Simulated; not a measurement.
# AlClH6SiSn: single points with varied inputs

Aim: run AlClH6SiSn under a spread of inputs, and see what each costs and gives.

Program: an electronic-structure code, Gaussian basis. Level of theory: the settings change from run to run. These are calculated values, not measurements.

## Step 1: The molecule

The structure was relaxed beforehand with PBE0-D4 in a triple-zeta def2 set. Sn takes a core potential in def2 sets; no spin-orbit term is included.

10 atoms, charge 0, spin multiplicity 1.

Atoms are counted from 1 here; the program's logs count them from 0.

Bond lengths: Si1–Al2 2.453 Å, Si1–H5 1.491 Å, Si1–H6 1.491 Å, Si1–H7 1.488 Å, Al2–Cl3 2.108 Å, Al2–Sn4 2.657 Å, Sn4–H8 1.712 Å, Sn4–H9 1.708 Å, Sn4–H10 1.712 Å. Angles: Al2–Si1–H5 109.7°, Al2–Si1–H6 109.7°, Al2–Si1–H7 112.9°, H5–Si1–H6 107.2°, H5–Si1–H7 108.6°, H6–Si1–H7 108.6°, Si1–Al2–Cl3 117.3°, Si1–Al2–Sn4 126.3°, Cl3–Al2–Sn4 116.4°, Al2–Sn4–H8 111.1°, Al2–Sn4–H9 113.0°, Al2–Sn4–H10 111.2°, H8–Sn4–H9 107.5°, H8–Sn4–H10 106.3°, H9–Sn4–H10 107.5°.

Geometry (Å):

```
Si    0.02818    1.41694   -1.81131
Al    0.88540   -0.11256   -0.09616
Cl    2.95198   -0.52952   -0.11840
Sn   -0.54007   -1.30738    1.80135
H    -1.01011    0.72546   -2.62809
H    -0.62844    2.58652   -1.16002
H     1.09207    1.91767   -2.72280
H    -1.76637   -2.29133    1.12497
H     0.40612   -2.29683    2.82197
H    -1.33567   -0.16018    2.79149
```

## Step 2: PBE0/def2-mTZVPP

Set apart from the defaults: charge +1, multiplicity 2.

in.yaml reads:

```yaml
crystal:
  periodic: [false, false, false]
  atoms:
    - {symbol: Si, position_ang: [0.028180, 1.416944, -1.811312]}
    - {symbol: Al, position_ang: [0.885402, -0.112565, -0.096163]}
    - {symbol: Cl, position_ang: [2.951984, -0.529517, -0.118402]}
    - {symbol: Sn, position_ang: [-0.540065, -1.307378, 1.801346]}
    - {symbol: H, position_ang: [-1.010113, 0.725459, -2.628086]}
    - {symbol: H, position_ang: [-0.628444, 2.586520, -1.160022]}
    - {symbol: H, position_ang: [1.092071, 1.917674, -2.722796]}
    - {symbol: H, position_ang: [-1.766373, -2.291326, 1.124968]}
    - {symbol: H, position_ang: [0.406123, -2.296830, 2.821973]}
    - {symbol: H, position_ang: [-1.335666, -0.160182, 2.791494]}
basis:
  gaussian: {orbitals: def2-mTZVPP}
total_charge: 1
magnetization: {spin_polarized: true, initial_magnetization: 1}
hamiltonian: {xc: {name: PBE0}}
```

Command:

```
$ dft run in.yaml --threads 4 --pin off --events-out ev --progress --plain --max-ram 10444MiB
```

Log:

```text
Functional definition: PBE0
  name "PBE0"
  cite "Adamo & Barone, J. Chem. Phys. 110, 6158 (1999) doi:10.1063/1.478522"
  cite "Perdew, Burke & Ernzerhof, Phys. Rev. Lett. 77, 3865 (1996) doi:10.1103/PhysRevLett.77.3865"
  parent pbe
  parameter a = 0.25
  parameter kappa = 0.804
  parameter beta = 0.06672455060314922
  exchange = (1 - a)*pbe_x(kappa = kappa, mu = beta*pi^2/3) + a*exact_x
  correlation = pbe_c(beta = beta)
1404 factors; integrals over basis functions are off by at most 7.6e-4 eV
mean field evaluation 1: about -32906.8057 eV, gradient 1.9e1 eV
mean field evaluation 2: about -32901.0696 eV, gradient 3.5e1 eV
mean field evaluation 4: about -32908.9419 eV, gradient 1.5e0 eV
mean field evaluation 8: about -32908.9729 eV, gradient 6.5e-2 eV
mean field evaluation 16: about -32908.9729 eV, gradient 1.1e-4 eV
mean field -32908.97293598 eV, -1209.3824488943 hartree, gradient 4.9e-5 eV, S^2 0.756534; 0 other end points of the search recorded, 0 dependent functions left out
reference -32908.97298554 eV, -1209.3824507155 hartree; 36, 35 occupied and 106, 107 virtual orbitals, 1404 factors
Total energy: -32908.97298554 eV, -1209.3824507155 hartree
```

Run time: 3.4 s. Hardware: 4 threads, shared host.

⟨S²⟩ 0.757.

## Step 3: PBEsol/def2-SVP

Options: unrestricted orbitals.

Changes to in.yaml since step 2:

```diff
@@ -14,5 +14,5 @@
 basis:
-  gaussian: {orbitals: def2-mTZVPP}
-total_charge: 1
-magnetization: {spin_polarized: true, initial_magnetization: 1}
-hamiltonian: {xc: {name: PBE0}}
+  gaussian: {orbitals: def2-SVP}
+magnetization: {spin_polarized: true, initial_magnetization: 0}
+hamiltonian: {xc: {name: PBEsol}}
+output: {forces: true}
```

Launched as before.

Log (excerpt; [...] marks lines left out):

```text
Functional definition: PBEsol
  name "PBEsol"
  cite "Perdew et al., Phys. Rev. Lett. 100, 136406 (2008) doi:10.1103/PhysRevLett.100.136406"
  cite "Perdew, Burke & Ernzerhof, Phys. Rev. Lett. 77, 3865 (1996) doi:10.1103/PhysRevLett.77.3865"
  parent pbesol
[...]
1223 factors; their error is unknown
[...]
mean field -32851.94278745 eV, -1207.2866295920 hartree, gradient 7.5e-6 eV, S^2 0.000000; 0 other end points of the search recorded, 0 dependent functions left out
[...]
reference -32851.94283586 eV, -1207.2866313712 hartree; 36, 36 occupied and 74, 74 virtual orbitals, 1223 factors
Total energy: -32851.94283586 eV, -1207.2866313712 hartree
Atom 0 at     0.028180     1.416944    -1.811312 Å, force     0.142831    -0.236250     0.262477 eV/Å
Atom 1 at     0.885402    -0.112565    -0.096163 Å, force    -0.249882     0.015515     0.047177 eV/Å
Atom 2 at     2.951984    -0.529517    -0.118402 Å, force     0.262414    -0.046912    -0.010506 eV/Å
Atom 3 at    -0.540065    -1.307378     1.801346 Å, force     0.136573     0.127984    -0.198567 eV/Å
Atom 4 at    -1.010113     0.725459    -2.628086 Å, force    -0.258358    -0.164448    -0.198751 eV/Å
Atom 5 at    -0.628444     2.586520    -1.160022 Å, force    -0.166240     0.285263     0.156054 eV/Å
Atom 6 at     1.092071     1.917674    -2.722796 Å, force     0.266017     0.121926    -0.223857 eV/Å
Atom 7 at    -1.766373    -2.291326     1.124968 Å, force    -0.147454    -0.112034    -0.071313 eV/Å
Atom 8 at     0.406123    -2.296830     2.821973 Å, force     0.113189    -0.118217     0.121753 eV/Å
Atom 9 at    -1.335666    -0.160182     2.791494 Å, force    -0.099089     0.127173     0.115533 eV/Å
Dipole moment:    -0.141109     0.066592    -0.046614 e Å
```

It took 1.9 s on 4 threads, shared host.

Largest force 0.381 eV/Å, dipole 0.78 D, ⟨S²⟩ 0.000.

## Step 4: wB97X-V/x2c-TZVPPall

This run has charge -1, multiplicity 2, atoms shaken by 0.03 Å.

in.yaml reads:

```yaml
crystal:
  periodic: [false, false, false]
  atoms:
    - {symbol: Si, position_ang: [0.031867, 1.431354, -1.815013]}
    - {symbol: Al, position_ang: [0.922000, -0.129289, -0.118007]}
    - {symbol: Cl, position_ang: [2.986473, -0.505498, -0.074907]}
    - {symbol: Sn, position_ang: [-0.542953, -1.329162, 1.838598]}
    - {symbol: H, position_ang: [-0.988639, 0.698713, -2.673519]}
    - {symbol: H, position_ang: [-0.586072, 2.575079, -1.134209]}
    - {symbol: H, position_ang: [1.101529, 1.917622, -2.694212]}
    - {symbol: H, position_ang: [-1.756917, -2.329927, 1.097697]}
    - {symbol: H, position_ang: [0.448202, -2.214976, 2.818004]}
    - {symbol: H, position_ang: [-1.395024, -0.149463, 2.837872]}
basis:
  gaussian: {orbitals: x2c-TZVPPall}
total_charge: -1
magnetization: {spin_polarized: true, initial_magnetization: 1}
hamiltonian: {xc: {name: wB97X-V}}
output: {forces: true}
```

The command is unchanged.

Log (excerpt; [...] marks lines left out):

```text
Functional definition: wB97X-V
  name "wB97X-V"
  cite "Mardirossian & Head-Gordon, Phys. Chem. Chem. Phys. 16, 9904 (2014) doi:10.1039/C3CP54374A"
  cite "Becke, J. Chem. Phys. 107, 8554 (1997) doi:10.1063/1.475007"
  cite "Vydrov & Van Voorhis, J. Chem. Phys. 133, 244103 (2010) doi:10.1063/1.3521275"
[...]
      + integral(e_c_pw_opposite_spin*poly(b97_u_opposite, cos0, cos1)) + vv10(b, c)
1872 factors; their error is unknown
364 factors; integrals over basis functions are off by at most 1.7e-5 eV
[...]
mean field -195228.42068448 eV, -7174.5121295782 hartree, gradient 5.3e-5 eV, S^2 0.755529; 2 other end points of the search recorded, 0 dependent functions left out
[...]
reference -195228.42068275 eV, -7174.5121295148 hartree; 51, 50 occupied and 219, 220 virtual orbitals, 1872 factors
Total energy: -195228.42068275 eV, -7174.5121295148 hartree
Relativity: scalar
Atom 0 at     0.031867     1.431354    -1.815013 Å, force     0.149325    -1.565034     0.813797 eV/Å
Atom 1 at     0.922000    -0.129289    -0.118007 Å, force    -1.589816     0.001713     0.039565 eV/Å
Atom 2 at     2.986473    -0.505498    -0.074907 Å, force     1.341773    -0.186135     0.068911 eV/Å
Atom 3 at    -0.542953    -1.329162     1.838598 Å, force    -0.116336     1.552800    -1.521591 eV/Å
Atom 4 at    -0.988639     0.698713    -2.673519 Å, force     0.102913     0.585674     0.075926 eV/Å
Atom 5 at    -0.586072     2.575079    -1.134209 Å, force    -0.452160     0.563434    -0.212102 eV/Å
Atom 6 at     1.101529     1.917622    -2.694212 Å, force     0.202312     0.300992    -0.403915 eV/Å
Atom 7 at    -1.756917    -2.329927     1.097697 Å, force    -0.023471    -0.029090     0.429814 eV/Å
Atom 8 at     0.448202    -2.214976     2.818004 Å, force     0.363752    -0.703782     0.760672 eV/Å
Atom 9 at    -1.395024    -0.149463     2.837872 Å, force     0.021707    -0.520572    -0.051076 eV/Å
Dipole moment:    -0.325537    -0.320742     0.548897 e Å
```

It took 32 s on 4 threads, shared host; peak memory 1.9 GiB.

Largest force 2.177 eV/Å, ⟨S²⟩ 0.756.

## Step 5: PBE0/def2-TZVPP

Options: D3(BJ) with three-body dispersion, the search for lower states set to light.

in.yaml reads:

```yaml
crystal:
  periodic: [false, false, false]
  atoms:
    - {symbol: Si, position_ang: [0.028180, 1.416944, -1.811312]}
    - {symbol: Al, position_ang: [0.885402, -0.112565, -0.096163]}
    - {symbol: Cl, position_ang: [2.951984, -0.529517, -0.118402]}
    - {symbol: Sn, position_ang: [-0.540065, -1.307378, 1.801346]}
    - {symbol: H, position_ang: [-1.010113, 0.725459, -2.628086]}
    - {symbol: H, position_ang: [-0.628444, 2.586520, -1.160022]}
    - {symbol: H, position_ang: [1.092071, 1.917674, -2.722796]}
    - {symbol: H, position_ang: [-1.766373, -2.291326, 1.124968]}
    - {symbol: H, position_ang: [0.406123, -2.296830, 2.821973]}
    - {symbol: H, position_ang: [-1.335666, -0.160182, 2.791494]}
basis:
  gaussian: {orbitals: def2-TZVPP}
hamiltonian: {xc: {name: PBE0}, dispersion: d3bjatm}
scf: {lower_state_search: light}
```

The command is unchanged.

Log:

```text
Functional definition: PBE0
  name "PBE0"
  cite "Adamo & Barone, J. Chem. Phys. 110, 6158 (1999) doi:10.1063/1.478522"
  cite "Perdew, Burke & Ernzerhof, Phys. Rev. Lett. 77, 3865 (1996) doi:10.1103/PhysRevLett.77.3865"
  parent pbe
  parameter a = 0.25
  parameter kappa = 0.804
  parameter beta = 0.06672455060314922
  exchange = (1 - a)*pbe_x(kappa = kappa, mu = beta*pi^2/3) + a*exact_x
  correlation = pbe_c(beta = beta)
1731 factors; their error is unknown
mean field evaluation 1: about -32917.0750 eV, gradient 1.9e1 eV
mean field evaluation 2: about -32917.4214 eV, gradient 1.8e1 eV
mean field evaluation 4: about -32918.1752 eV, gradient 9.7e-1 eV
mean field evaluation 8: about -32918.3089 eV, gradient 2.6e-1 eV
mean field evaluation 16: about -32918.3090 eV, gradient 2.0e-5 eV
mean field -32918.30897722 eV, -1209.7255420815 hartree, gradient 2.0e-5 eV, S^2 0.000000; 0 other end points of the search recorded, 0 dependent functions left out
reference -32918.30902424 eV, -1209.7255438095 hartree; 36, 36 occupied and 224, 224 virtual orbitals, 1731 factors
Total energy: -32918.53675920 eV, -1209.7339129151 hartree
```

It took 2.8 s on 4 threads, shared host; peak memory 0.61 GiB.

## Step 6: wB97X/def2-TZVPD

This run has a grid of angular degree 47, high accuracy.

Changes to in.yaml since step 5:

```diff
@@ -14,4 +14,5 @@
 basis:
-  gaussian: {orbitals: def2-TZVPP}
-hamiltonian: {xc: {name: PBE0}, dispersion: d3bjatm}
-scf: {lower_state_search: light}
+  gaussian: {orbitals: def2-TZVPD, final_grid: {core_spheres: 20, valence_spheres: 16, degree: 47}}
+hamiltonian: {xc: {name: wB97X}}
+accuracy: high
+output: {forces: true}
```

The command is unchanged.

Log (excerpt; [...] marks lines left out):

```text
Functional definition: wB97X
  name "wB97X"
  cite "Chai & Head-Gordon, J. Chem. Phys. 128, 084106 (2008) doi:10.1063/1.2834918"
  cite "Becke, J. Chem. Phys. 107, 8554 (1997) doi:10.1063/1.475007"
[...]
  # The coefficients of nought are those of the uniform gas.
[...]
      + exact_x_lr(omega)
[...]
      + integral(e_c_pw_opposite_spin*poly(b97_u_opposite, 1, cos1, cos2, cos3, cos4))
4240 factors; integrals over basis functions are off by at most 4.6e-9 eV
869 factors; integrals over basis functions are off by at most 1.8e-9 eV
[...]
mean field -32929.74301483 eV, -1210.1457352136 hartree, gradient 2.0e-8 eV, S^2 0.000000; 0 other end points of the search recorded, 0 dependent functions left out
[...]
reference -32929.74300828 eV, -1210.1457349729 hartree; 36, 36 occupied and 206, 206 virtual orbitals, 4240 factors
Total energy: -32929.74300828 eV, -1210.1457349729 hartree
Atom 0 at     0.028180     1.416944    -1.811312 Å, force    -0.026925     0.029769    -0.031091 eV/Å
Atom 1 at     0.885402    -0.112565    -0.096163 Å, force     0.028172     0.025994    -0.040398 eV/Å
Atom 2 at     2.951984    -0.529517    -0.118402 Å, force    -0.030965     0.005626     0.001137 eV/Å
Atom 3 at    -0.540065    -1.307378     1.801346 Å, force    -0.045170    -0.028909     0.048360 eV/Å
Atom 4 at    -1.010113     0.725459    -2.628086 Å, force     0.057292     0.037511     0.041422 eV/Å
Atom 5 at    -0.628444     2.586520    -1.160022 Å, force     0.037052    -0.060850    -0.036096 eV/Å
Atom 6 at     1.092071     1.917674    -2.722796 Å, force    -0.056344    -0.032282     0.055611 eV/Å
Atom 7 at    -1.766373    -2.291326     1.124968 Å, force     0.031336     0.020891     0.012512 eV/Å
Atom 8 at     0.406123    -2.296830     2.821973 Å, force    -0.016763     0.026030    -0.028898 eV/Å
Atom 9 at    -1.335666    -0.160182     2.791494 Å, force     0.022314    -0.023781    -0.022558 eV/Å
Dipole moment:    -0.190530     0.096098    -0.070547 e Å
```

It took 24 s on 4 threads, shared host; peak memory 2.2 GiB.

Largest force 0.085 eV/Å, dipole 1.08 D.

(Continued in part 2 of 2.)
